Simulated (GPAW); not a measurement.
Runs of GPAW 26.7.0 on InSe2. Symmetry: P4/nmm, No. 129, tetragonal system. The conventional cell has a = 3.895 Å, b = 3.895 Å, c = 9.626 Å, α = 90.00°, β = 90.00°, γ = 90.00°. In (site symmetry 4mm) has 4 Se at 2.84 Å as nearest neighbours. Se (site symmetry -4m2) has 4 Se at 2.75 Å as nearest neighbours. Se (site symmetry 4mm) is surrounded by 4 In at 2.84 Å. The cell comes from a database or a generator and needn't be the stable form of this composition.

| level | gap on the mesh (eV) | pressure (GPa) | relaxed volume (Å³/atom) | largest force (eV/Å) |
| --- | --- | --- | --- | --- |
| PBEsol+D3 | none | -0.1 | 22.23 | 0.01 |
| PBEsol | none | -0.1 | (b) | 0.01 |
| PBEsol+D3(BJ)+ATM | none | 0.0 | (a) | - |
| PBEsol+D4 | none | 0.0 | 21.97 | - |
| PBEsol+D3(BJ) | none | 0.0 | 21.62 | 0.01 |

Alike in all rows: task relaxation of cell and atoms; potentials or basis PAW data sets generated in the run's folder for this functional, pw; no spin polarisation; cell relaxed; k mesh 5 × 5 × 2; cutoff (eV) 600; smearing fermi-dirac 0.05 eV.

**Question.** Fill in the values left out.

**Answer.** (a) 21.74; (b) 22.64.

Caveats: the real-space grid changes only in steps as the cell moves; pairwise dispersion overbinds metals, which lowers pressure and volume (some runs).

A k mesh can miss the band edges, and the runs leave out spin-orbit coupling on In, Se.

A gap of «none» marks a metal or a gap under the smearing width.

Timing: 5 timed runs behind this (inputs of 6 atoms) took 4.9 to 5.4 min of wall time each (median 5.3 min), on one thread of AMD EPYC 9R45 (Zen 5). Among them: PBEsol cell relaxation, 4.9 min; PBEsol+D3 cell relaxation, 5.2 min; PBEsol+D3(BJ) cell relaxation, 5.4 min; PBEsol+D4 cell relaxation, 5.4 min. The times give a sense of scale, and aren't a controlled comparison. The hosts were shared, so the times are rough.
